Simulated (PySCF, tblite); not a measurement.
# isobutyl formate (C₅H₁₀O₂): geometry, infrared bands, NMR shifts, spin-spin couplings and electronic excitations

Aim: predict the infrared bands, NMR shifts, spin-spin couplings and electronic excitations of isobutyl formate (C₅H₁₀O₂) (`CC(C)COC=O`).

The runs use tblite 0.8.0 and PySCF 2.14.0, with density-fitted response routines of our own; the level of theory stands in each step. All values are computed, except where a source is named. Atoms count from 0, in the outputs and in this text.

## Step 1: Starting geometry

17 atoms, charge 0, multiplicity 1; geometry from: GFN2-xTB.

Bonds of the start (Å): C0–C1 1.53, C1–C2 1.53, C1–C3 1.53, C3–O4 1.43, O4–C5 1.32, C5–O6 1.20, C0–H7 1.09, C0–H8 1.09, C0–H9 1.09, C1–H10 1.10, C2–H11 1.09, C2–H12 1.09, C2–H13 1.09, C3–H14 1.09, C3–H15 1.09, C5–H16 1.10.

## Step 2: Infrared spectrum with GFN2-xTB

Job settings and geometry (Å):

```
{"job": {"kind": "ir", "xc": "GFN2-xTB", "basis": "xTB"}, "charge": 0, "multiplicity": 1}
C     -1.020944    -1.328690     0.250722
C     -0.484718     0.099852     0.268100
C     -1.605035     1.105527     0.019592
C      0.606397     0.274512    -0.793419
O      1.728192    -0.582916    -0.555441
C      2.645656    -0.151819     0.287152
O      2.657174     0.889680     0.874288
H     -0.217512    -2.041752     0.418204
H     -1.768937    -1.460947     1.028321
H     -1.480111    -1.547068    -0.711257
H     -0.035591     0.304224     1.245882
H     -2.054640     0.939736    -0.957249
H     -2.377071     0.997906     0.777188
H     -1.225712     2.123646     0.058084
H      0.953986     1.312592    -0.804377
H      0.233602    -0.005819    -1.780943
H      3.438265    -0.916634     0.365244
```

**Question.** This job is followed by: PBE0-D3(BJ)/def2-SVP geometry optimisation, gas phase; GIAO PBE0/pcSseg-1 NMR shielding, non-relativistic, gas phase; B3LYP/pcJ-1 indirect spin-spin coupling, non-relativistic, gas phase; TDDFT wB97X-D/def2-SVPD, vertical, gas phase, core orbitals frozen in the response; GIAO KT3/pcSseg-1 NMR shielding, non-relativistic, gas phase. What will the session give for the following? strongest single infrared mode (GFN2-xTB); zero-point energy (GFN2-xTB); point group; rotational constants (main isotopes); 13C shifts against TMS (PBE0/pcSseg-1, means over atoms taken as alike); 1H shifts against TMS (PBE0/pcSseg-1, means over atoms taken as alike); 17O shifts against H2O (PBE0/pcSseg-1); largest coupling of the table (B3LYP/pcJ-1); lowest singlet (wB97X-D/def2-SVPD); brightest single state of those computed; lowest triplet; vertical ionisation energy (ΔSCF); range of the shift of O6.

**Answer**, as computed:

| quantity | value |
| --- | --- |
| strongest single infrared mode (GFN2-xTB) | 1788 cm⁻¹, 482 km/mol |
| zero-point energy (GFN2-xTB) | 90.4 kcal/mol |
| point group | C1 |
| rotational constants (main isotopes) | 4.67, 1.61, 1.42 GHz |
| 13C shifts against TMS (PBE0/pcSseg-1, means over atoms taken as alike) | 164.4, 70.6, 28.8, 19.9 ppm |
| 1H shifts against TMS (PBE0/pcSseg-1, means over atoms taken as alike) | 7.84, 3.80, 1.83, 0.90 ppm |
| 17O shifts against H2O (PBE0/pcSseg-1) | 445.7, 218.8 ppm |
| largest coupling of the table (B3LYP/pcJ-1) | 1J(C,H) C5–H16, 231.0 Hz |
| lowest singlet (wB97X-D/def2-SVPD) | 5.95 eV (208 nm), f = 0.002 |
| brightest single state of those computed | state 2, 8.03 eV, f = 0.125 |
| lowest triplet | 5.44 eV |
| vertical ionisation energy (ΔSCF) | 10.72 eV |
| range of the shift of O6 | 410.9 to 445.7 ppm |

**Reading.** All 45 modes are real, so the xTB geometry is a minimum. The strongest single mode, at 1788 cm⁻¹, moves mainly C5 and O6. GFN2-xTB is a fitted tight-binding method: band positions and strengths are rough. Its intensities can rank the bands wrongly. The optimisation took 5 steps and gained 0.039 eV; among the close pairs (by a distance rule), C0–H9 changed most, from 1.088 to 1.103 Å. At PBE0/pcSseg-1: Shielding is most anisotropic at O6 (span 703 ppm, paramagnetic term -514 ppm). In the run at B3LYP/pcJ-1, the largest coupling of the table is C5–H16, 231.0 Hz, of which the Fermi-contact term gives 230.6 Hz. Couplings across rotatable bonds belong to this one conformer; where others are populated, the observed values are averages, and the simulated multiplets take (2 J gauche + J anti)/3 across rotating chain bonds. The first singlet state (HOMO→LUMO 0.90) lies at 5.95 eV and is weak; of the 10 states computed, the strongest absorption comes from state 2 at 8.03 eV. The lowest triplet lies 0.51 eV below the lowest singlet (triplets in Tamm-Dancoff, singlets in full TDDFT). The orbital energy would give 10.30 eV for ionisation, ΔSCF gives 10.72 eV. The dipole moment, 1.94 D, compares with 1.89 D measured (one conformer here). In ppm, O6 moves most: its shift spreads over 34.8 ppm, from 410.9 (KT3/pcSseg-1) to 445.7 (PBE0/pcSseg-1).

**Sources of the measured values.**

Muller, Mokrushina, Arlt, J. Chem. Eng. Data 57 (2012) 1231, supporting information reports: dipole moment (phase not stated) 1.89 D.

Wall time of the runs with 17 atoms in the input, where recorded: PBE0/pcSseg-1 NMR shielding, 21 s; KT3/pcSseg-1 NMR shielding, 27 s; PBE0-D3(BJ)/def2-SVP geometry optimisation, 52 s; B3LYP/pcJ-1 indirect spin-spin coupling, 76 s; TDDFT wB97X-D/def2-SVPD, 5.4 min. They ran on one thread (processor not recorded). This isn't a like-for-like benchmark.
